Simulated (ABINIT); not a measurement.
# ZnAgF3 in ABINIT: tuning ranks

Crystal: ZnAgF3.

```
Ag Zn F
1.0
     3.89000    0.00000    0.00000
     0.00000    3.89000    0.00000
     0.00000    0.00000    3.89000
Ag Zn F
1 1 3
Direct
  0.00860 0.99507 0.99981
  0.51680 0.49420 0.49547
  0.49789 0.00724 0.49399
  0.01664 0.49098 0.50492
  0.49880 0.49189 0.00866
```

The cell isn't the ideal one: atoms moved at random, drawn with an rms of 0.05 Å.

```yaml
Program: ABINIT 10.8.3 (patched build)
Task: single point
Functional: PBE
Potentials_or_basis: JTH PAW PBE v2.0
Cutoff: 626 eV
k_mesh: 5 × 5 × 5
Occupations: cold (ABINIT), width 0.1 eV
Spin: no spin polarisation
```

These are the settings of the first run; the series varies ranks, with any setting tied to it.

Hardware: Arm Neoverse N1.

| ranks | energy less the last converged row (meV/atom) | SCF cycles | wall time (s) |
| --- | --- | --- | --- |
| 1 ranks over k points | 0.00 | 35 | 500 |
| 2 ranks over k points | 0.00 | 35 | 260 |
| 4 ranks over k points | 0.00 | 35 | 140 |
| 8 ranks over k points | 0.00 | 35 | 72 |
| 12 ranks over k points | 0.00 | 35 | 57 |
| 16 ranks over k points | 0.00 | 35 | 42 |
| 24 ranks over k points | 0.00 | 35 | 35 |
| 32 ranks over k points | 0.00 | 35 | 29 |
| 48 ranks over k points | 0.00 | 35 | 30 |
| 2 ranks over bands | 0.00 | 32 | 290 |
| 4 ranks over bands | 0.00 | 15 | 81 |
| 8 ranks over bands | 0.00 | 13 | 50 |

Fastest here: 32 ranks over k points (29 s), level within noise with 48 ranks over k points; slowest of those that converged: 1 ranks over k points (500 s). These are single runs, one after another on one machine, so differences under about a fifth mean little.

Caveat: the atomic spheres overlap.
